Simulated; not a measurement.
# TaGe (doublet): B2PLYP, RPA-PBE over vertical spin and charge gaps, def2-SVP

Aim: run TaGe (doublet) with these functionals over vertical spin and charge gaps, and hold them against the top wave-function level at the same points.

Program: an electronic-structure code, Gaussian basis. Level of theory: def2-SVP, all electrons in the functionals, frozen cores in the correlation of double hybrids and RPA. These are calculated values, not measurements.

To be run: B2PLYP, RPA-PBE, at charge 0, doublet; charge 0, quartet; charge 1, singlet; charge 1, triplet.

22 further runs of the same task are left out: 7 for a known fault of the program, 6 that didn't finish, 9 set aside as unsound or not needed. Runs told in other sessions of the task aren't counted.

### 1 The geometry

The geometry is a PBE0/def2-TZVP stationary point (not a proven minimum). No spin-orbit coupling is included. Elements past krypton take def2 core potentials. The filled d shell of Ge may be among the frozen orbitals whatever the setting's name suggests.

2 atoms, charge 0, spin multiplicity 2.

Atoms are counted from 1 here; the program's logs count them from 0.

Bond lengths: Ta1–Ge2 2.421 Å.

Geometry (Å):

```xyz
2
charge 0, multiplicity 2
Ta    0.00000    0.00000    0.00000
Ge    0.00000    0.00000    2.42120
```

No dispersion term is added.

The geometry shown and the zero of energy belong to the point charge 0, doublet. The yardstick, UCCSD(T), and other wave-function levels (R restricted, U unrestricted, valence and pair active spaces) come from earlier runs.

### 2 B2PLYP, charge 0, doublet

in.yaml reads:

```yaml
crystal:
  periodic: [false, false, false]
  atoms:
    - {symbol: Ta, position_ang: [0.000000, 0.000000, 0.000000]}
    - {symbol: Ge, position_ang: [0.000000, 0.000000, 2.421200]}
basis:
  gaussian: {orbitals: def2-SVP}
magnetization: {spin_polarized: true, initial_magnetization: 1}
hamiltonian: {xc: {name: B2PLYP}}
correlation: {electrons: outside_noble_gas}
```

On the command line:

```
$ dft run in.yaml --threads 1 --pin off --events-out ev --progress --plain --max-ram 2393MiB
```

Standard output, shortened:

```text
Functional definition: B2PLYP
  name "B2PLYP"
  cite "Grimme, J. Chem. Phys. 124, 034108 (2006) doi:10.1063/1.2148954"
  cite "Becke, Phys. Rev. A 38, 3098 (1988) doi:10.1103/PhysRevA.38.3098"
  cite "Lee, Yang & Parr, Phys. Rev. B 37, 785 (1988) doi:10.1103/PhysRevB.37.785"
[...]
630 factors; integrals over basis functions are off by at most 5.0e-4 eV
[...]
mean field -58039.35938477 eV, -2132.9071168996 hartree, gradient 1.2e-7 eV, S^2 2.315998; 29 other end points of the search recorded, 0 dependent functions left out
18 core orbitals not correlated: weight in the atoms' cores, before any rotation towards them, 0.999 or more for the frozen orbitals, at most 0.000 for the correlated occupied ones
reference -58039.35949573 eV, -2132.9071209773 hartree; 5, 4 occupied and 41, 42 virtual orbitals, 630 factors
second order -5.54917875 eV of doubles, -0.00000000 eV of singles
Total energy: -58040.85777399 eV, -2132.9621816879 hartree
```

It took 2.5 min on 1 thread of Arm Neoverse V1, shared host.

From the report: ⟨S²⟩ of the determinant 2.316 (pure doublet: 0.75). The determinant of B2PLYP (⟨S²⟩ 2.32) is far from a pure spin state, so its energy mixes those of several spin states; that is harmless only where they are near-degenerate.

### 3 B2PLYP, charge 0, quartet

in.yaml: that of step 2 with these lines changed.

```diff
@@ -7,3 +7,3 @@
   gaussian: {orbitals: def2-SVP}
-magnetization: {spin_polarized: true, initial_magnetization: 1}
+magnetization: {spin_polarized: true, initial_magnetization: 3}
 hamiltonian: {xc: {name: B2PLYP}}
```

The command is unchanged.

Standard output, shortened:

```text
Functional definition: B2PLYP
  name "B2PLYP"
  cite "Grimme, J. Chem. Phys. 124, 034108 (2006) doi:10.1063/1.2148954"
  cite "Becke, Phys. Rev. A 38, 3098 (1988) doi:10.1103/PhysRevA.38.3098"
  cite "Lee, Yang & Parr, Phys. Rev. B 37, 785 (1988) doi:10.1103/PhysRevB.37.785"
[...]
630 factors; integrals over basis functions are off by at most 5.0e-4 eV
[...]
mean field -58039.53389959 eV, -2132.9135302009 hartree, gradient 7.5e-6 eV, S^2 4.142069; 9 other end points of the search recorded, 0 dependent functions left out
18 core orbitals not correlated: weight in the atoms' cores, before any rotation towards them, 0.999 or more for the frozen orbitals, at most 0.001 for the correlated occupied ones
reference -58039.53401024 eV, -2132.9135342673 hartree; 6, 3 occupied and 40, 43 virtual orbitals, 630 factors
second order -6.02112535 eV of doubles, -0.00000000 eV of singles
Total energy: -58041.15971409 eV, -2132.9732777816 hartree
```

Run time: 26 s. Hardware: 1 thread of Arm Neoverse V1, shared host.

From the report: ⟨S²⟩ of the determinant 4.142 (pure quartet: 3.75).

From charge 0, doublet: -0.302 eV.

### 4 B2PLYP, charge 1, singlet

in.yaml: that of step 3 with these lines changed.

```diff
@@ -7,3 +7,4 @@
   gaussian: {orbitals: def2-SVP}
-magnetization: {spin_polarized: true, initial_magnetization: 3}
+total_charge: 1
+magnetization: {spin_polarized: true, initial_magnetization: 0}
 hamiltonian: {xc: {name: B2PLYP}}
```

Launched as before.

Standard output, shortened:

```text
Functional definition: B2PLYP
  name "B2PLYP"
  cite "Grimme, J. Chem. Phys. 124, 034108 (2006) doi:10.1063/1.2148954"
  cite "Becke, Phys. Rev. A 38, 3098 (1988) doi:10.1103/PhysRevA.38.3098"
  cite "Lee, Yang & Parr, Phys. Rev. B 37, 785 (1988) doi:10.1103/PhysRevB.37.785"
[...]
630 factors; integrals over basis functions are off by at most 5.0e-4 eV
[...]
mean field -58032.50848303 eV, -2132.6553509042 hartree, gradient 2.0e-6 eV, S^2 1.969056; 26 other end points of the search recorded, 0 dependent functions left out
18 core orbitals not correlated: weight in the atoms' cores, before any rotation towards them, 0.999 or more for the frozen orbitals, at most 0.000 for the correlated occupied ones
reference -58032.50859747 eV, -2132.6553551098 hartree; 4, 4 occupied and 42, 42 virtual orbitals, 630 factors
second order -5.06475664 eV of doubles, -0.00000000 eV of singles
Total energy: -58033.87608176 eV, -2132.7056092306 hartree
```

It took 2 min on 1 thread of Arm Neoverse V1, shared host.

From the report: ⟨S²⟩ of the determinant 1.969 (pure singlet: 0.00). The determinant of B2PLYP (⟨S²⟩ 1.97) is far from a pure spin state, so its energy mixes those of several spin states; that is harmless only where they are near-degenerate.

From charge 0, doublet: +6.982 eV.

### 5 B2PLYP, charge 1, triplet

in.yaml: that of step 4 with these lines changed.

```diff
@@ -8,3 +8,3 @@
 total_charge: 1
-magnetization: {spin_polarized: true, initial_magnetization: 0}
+magnetization: {spin_polarized: true, initial_magnetization: 2}
 hamiltonian: {xc: {name: B2PLYP}}
```

The command is unchanged.

Standard output, shortened:

```text
Functional definition: B2PLYP
  name "B2PLYP"
  cite "Grimme, J. Chem. Phys. 124, 034108 (2006) doi:10.1063/1.2148954"
  cite "Becke, Phys. Rev. A 38, 3098 (1988) doi:10.1103/PhysRevA.38.3098"
  cite "Lee, Yang & Parr, Phys. Rev. B 37, 785 (1988) doi:10.1103/PhysRevB.37.785"
[...]
630 factors; integrals over basis functions are off by at most 5.0e-4 eV
[...]
mean field -58032.66715653 eV, -2132.6611820480 hartree, gradient 2.8e-6 eV, S^2 3.049862; 15 other end points of the search recorded, 0 dependent functions left out
18 core orbitals not correlated: weight in the atoms' cores, before any rotation towards them, 0.999 or more for the frozen orbitals, at most 0.000 for the correlated occupied ones
reference -58032.66727099 eV, -2132.6611862543 hartree; 5, 3 occupied and 41, 43 virtual orbitals, 630 factors
second order -4.63674555 eV of doubles, -0.00000000 eV of singles
Total energy: -58033.91919229 eV, -2132.7071935134 hartree
```

It took 91 s on 1 thread of Arm Neoverse V1, shared host.

From the report: ⟨S²⟩ of the determinant 3.050 (pure triplet: 2.00). The determinant of B2PLYP (⟨S²⟩ 3.05) is far from a pure spin state, so its energy mixes those of several spin states; that is harmless only where they are near-degenerate.

From charge 0, doublet: +6.939 eV.

### 6 RPA-PBE, charge 0, doublet

in.yaml reads:

```yaml
crystal:
  periodic: [false, false, false]
  atoms:
    - {symbol: Ta, position_ang: [0.000000, 0.000000, 0.000000]}
    - {symbol: Ge, position_ang: [0.000000, 0.000000, 2.421200]}
basis:
  gaussian: {orbitals: def2-SVP}
magnetization: {spin_polarized: true, initial_magnetization: 1}
hamiltonian: {xc: {name: PBE}}
correlation: {method: rpa, electrons: outside_noble_gas}
```

Same command.

Standard output, shortened:

```text
Functional definition: PBE
  name "PBE"
  cite "Perdew, Burke & Ernzerhof, Phys. Rev. Lett. 77, 3865 (1996) doi:10.1103/PhysRevLett.77.3865"
  parent pbe
[...]
630 factors; integrals over basis functions are off by at most 5.0e-4 eV
[...]
mean field -58050.15367454 eV, -2133.3037997319 hartree, gradient 2.1e-6 eV, S^2 1.568601; 39 other end points of the search recorded, 0 dependent functions left out
18 core orbitals not correlated: weight in the atoms' cores, before any rotation towards them, 0.999 or more for the frozen orbitals, at most 0.000 for the correlated occupied ones
reference -57994.88249399 eV, -2131.2726213110 hartree; 5, 4 occupied and 41, 42 virtual orbitals, 630 factors
Total energy: -58004.45054890 eV, -2131.6242408433 hartree
```

Wall time 1.9 min (1 thread of Arm Neoverse V1, shared host).

From the report: ⟨S²⟩ of the determinant 1.569 (pure doublet: 0.75). The determinant of RPA-PBE (⟨S²⟩ 1.57) is far from a pure spin state, so its energy mixes those of several spin states; that is harmless only where they are near-degenerate.

### 7 RPA-PBE, charge 0, quartet

in.yaml: that of step 6 with these lines changed.

```diff
@@ -7,3 +7,3 @@
   gaussian: {orbitals: def2-SVP}
-magnetization: {spin_polarized: true, initial_magnetization: 1}
+magnetization: {spin_polarized: true, initial_magnetization: 3}
 hamiltonian: {xc: {name: PBE}}
```

Launched as before.

Standard output, shortened:

```text
Functional definition: PBE
  name "PBE"
  cite "Perdew, Burke & Ernzerhof, Phys. Rev. Lett. 77, 3865 (1996) doi:10.1103/PhysRevLett.77.3865"
  parent pbe
[...]
630 factors; integrals over basis functions are off by at most 5.0e-4 eV
[...]
mean field -58050.32252011 eV, -2133.3100046923 hartree, gradient 3.8e-6 eV, S^2 3.799502; 9 other end points of the search recorded, 0 dependent functions left out
18 core orbitals not correlated: weight in the atoms' cores, before any rotation towards them, 0.999 or more for the frozen orbitals, at most 0.000 for the correlated occupied ones
reference -57995.81230991 eV, -2131.3067914158 hartree; 6, 3 occupied and 40, 43 virtual orbitals, 630 factors
Total energy: -58004.55801232 eV, -2131.6281900513 hartree
```

It took 35 s on 1 thread of Arm Neoverse V1, shared host.

From the report: ⟨S²⟩ of the determinant 3.800 (pure quartet: 3.75).

From charge 0, doublet: -0.107 eV.

### 8 RPA-PBE, charge 1, singlet

in.yaml: that of step 7 with these lines changed.

```diff
@@ -7,3 +7,4 @@
   gaussian: {orbitals: def2-SVP}
-magnetization: {spin_polarized: true, initial_magnetization: 3}
+total_charge: 1
+magnetization: {spin_polarized: true, initial_magnetization: 0}
 hamiltonian: {xc: {name: PBE}}
```

The command is unchanged.

Standard output, shortened:

```text
Functional definition: PBE
  name "PBE"
  cite "Perdew, Burke & Ernzerhof, Phys. Rev. Lett. 77, 3865 (1996) doi:10.1103/PhysRevLett.77.3865"
  parent pbe
[...]
630 factors; integrals over basis functions are off by at most 5.0e-4 eV
[...]
mean field -58042.87548787 eV, -2133.0363313051 hartree, gradient 2.2e-6 eV, S^2 1.380798; 43 other end points of the search recorded, 0 dependent functions left out
18 core orbitals not correlated: weight in the atoms' cores, before any rotation towards them, 0.999 or more for the frozen orbitals, at most 0.000 for the correlated occupied ones
reference -57988.98880755 eV, -2131.0560323289 hartree; 4, 4 occupied and 42, 42 virtual orbitals, 630 factors
Total energy: -57997.21663617 eV, -2131.3583994538 hartree
```

It took 1.8 min on 1 thread of Arm Neoverse V1, shared host.

From the report: ⟨S²⟩ of the determinant 1.381 (pure singlet: 0.00). The determinant of RPA-PBE (⟨S²⟩ 1.38) is far from a pure spin state, so its energy mixes those of several spin states; that is harmless only where they are near-degenerate.

From charge 0, doublet: +7.234 eV.

### 9 RPA-PBE, charge 1, triplet

in.yaml: that of step 8 with these lines changed.

```diff
@@ -8,3 +8,3 @@
 total_charge: 1
-magnetization: {spin_polarized: true, initial_magnetization: 0}
+magnetization: {spin_polarized: true, initial_magnetization: 2}
 hamiltonian: {xc: {name: PBE}}
```

The command is unchanged.

Standard output, shortened:

```text
Functional definition: PBE
  name "PBE"
  cite "Perdew, Burke & Ernzerhof, Phys. Rev. Lett. 77, 3865 (1996) doi:10.1103/PhysRevLett.77.3865"
  parent pbe
[...]
630 factors; integrals over basis functions are off by at most 5.0e-4 eV
[...]
mean field -58042.99055794 eV, -2133.0405600522 hartree, gradient 2.7e-6 eV, S^2 2.589656; 31 other end points of the search recorded, 0 dependent functions left out
18 core orbitals not correlated: weight in the atoms' cores, before any rotation towards them, 0.999 or more for the frozen orbitals, at most 0.000 for the correlated occupied ones
reference -57989.51672924 eV, -2131.0754330932 hartree; 5, 3 occupied and 41, 43 virtual orbitals, 630 factors
Total energy: -57997.34684146 eV, -2131.3631844101 hartree
```

Run time: 84 s. Hardware: 1 thread of Arm Neoverse V1, shared host.

From the report: ⟨S²⟩ of the determinant 2.590 (pure triplet: 2.00). The determinant of RPA-PBE (⟨S²⟩ 2.59) is far from a pure spin state, so its energy mixes those of several spin states; that is harmless only where they are near-degenerate.

From charge 0, doublet: +7.104 eV.

### 10 Against the wave-function levels

No level is safe as a reference over these points; UCCSD(T) serves as a yardstick only. It comes from earlier runs at the same points. Energies in eV, counted from charge 0, doublet; blanks weren't run or aren't comparable.

```
   level  doublet to quartet  ionisation to the singlet cation  ionisation to the triplet cation
UCCSD(T)              -0.088                             7.109                             6.927
  B2PLYP              -0.302                             6.982                             6.939
 RPA-PBE              -0.107                             7.234                             7.104
```

Largest miss and mean time a point (UCCSD(T) took 2.6 min a point; shared hosts):

```
  level  largest miss (eV)                             where  time a point
 B2PLYP             -0.214                doublet to quartet          96 s
RPA-PBE             +0.177  ionisation to the triplet cation          85 s
```

### 11 Summary of results

| quantity | value |
| --- | --- |
| doublet to quartet, UCCSD(T) | -0.088 eV |
| ionisation to the singlet cation, UCCSD(T) | 7.109 eV |
| ionisation to the triplet cation, UCCSD(T) | 6.927 eV |
| largest miss, B2PLYP | -0.214 eV (doublet to quartet) |
| largest miss, RPA-PBE | +0.177 eV (ionisation to the triplet cation) |

Of the functionals, RPA-PBE keep the smallest largest miss at the points compared (at most 0.177 eV) and B2PLYP strays most (0.214 eV, at doublet to quartet). B2PLYP, RPA-PBE clearly break the spin symmetry at some points (⟨S²⟩ up to 1.97 above the pure value), so energy there is bought with a mixed spin. Functionals and the yardstick converge differently with the basis, so part of each miss in def2-SVP is the basis. The yardstick itself may be off where one determinant is a poor start.
